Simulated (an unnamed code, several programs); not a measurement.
Rb3I2Br (Immm) from a database of computed structures, relaxed with r2SCAN in the unnamed code (plane waves, PAW): space group Immm (No. 71), orthorhombic; a = 5.104 Å, b = 7.264 Å, c = 15.379 Å in the conventional setting, 47.51 Å³ an atom. Rb has 2 Br at 3.50 Å and 4 I at 3.64–3.70 Å; Rb has 2 Br at 3.63 Å and 4 I at 3.65 Å; I has 6 Rb at 3.64–3.70 Å; Br has 6 Rb at 3.50–3.63 Å. The cell was then scaled with its shape and fractional coordinates held, which makes it stiffer than a relaxed compression. (Simulation; spin polarisation is off.)

| V (Å³/atom) | E (meV/atom) |
| --- | --- |
| 44.662 | 7.52 |
| 46.087 | 1.84 |
| 47.512 | 0.00 |
| 50.363 | 5.38 |

Question: Pass a cubic E = c₀ + c₁u + c₂u² + c₃u³, with u = V − 47.156 Å³, through these points.

Answer: c₀ = 0.13, c₁ = -0.667, c₂ = 0.832, c₃ = -0.0355 (meV and Å³).

Question: Where is the minimum, and what bulk modulus follows?

Answer: dE/du = 0 at u = +0.412, so V₀ = 47.57 Å³. B = V₀ d²E/dV² = 47.57 × (2c₂ + 6c₃u) = 47.57 × 1.576 = 75 meV/Å³, and 1 meV/Å³ is 0.16022 GPa: 12 GPa. A third-order Birch-Murnaghan fit to all five points gives 47.58 Å³ and 12 GPa.

Question: Predict the energy and the pressure at the withheld volume, 48.938 Å³.

Answer: With u = +1.782: E ≈ 1.38 meV and P = −dE/dV ≈ -0.31 GPa. The run gives 1.36 meV and, from its stress, -0.31 GPa.

Cost: 5 of the runs behind this (r2SCAN single point; inputs of 6 atoms) took 32 to 39 s of wall time each (median 36 s), on 2 threads of Intel Xeon Platinum 8259CL (Skylake/Cascade Lake). Launch command: `dft run input.yaml --threads 2 --pin off --max-ram 3686MiB --backend cpu --events-out ev --progress --plain --runs-dir out`. The hosts were shared, and the unnamed code was a development build.
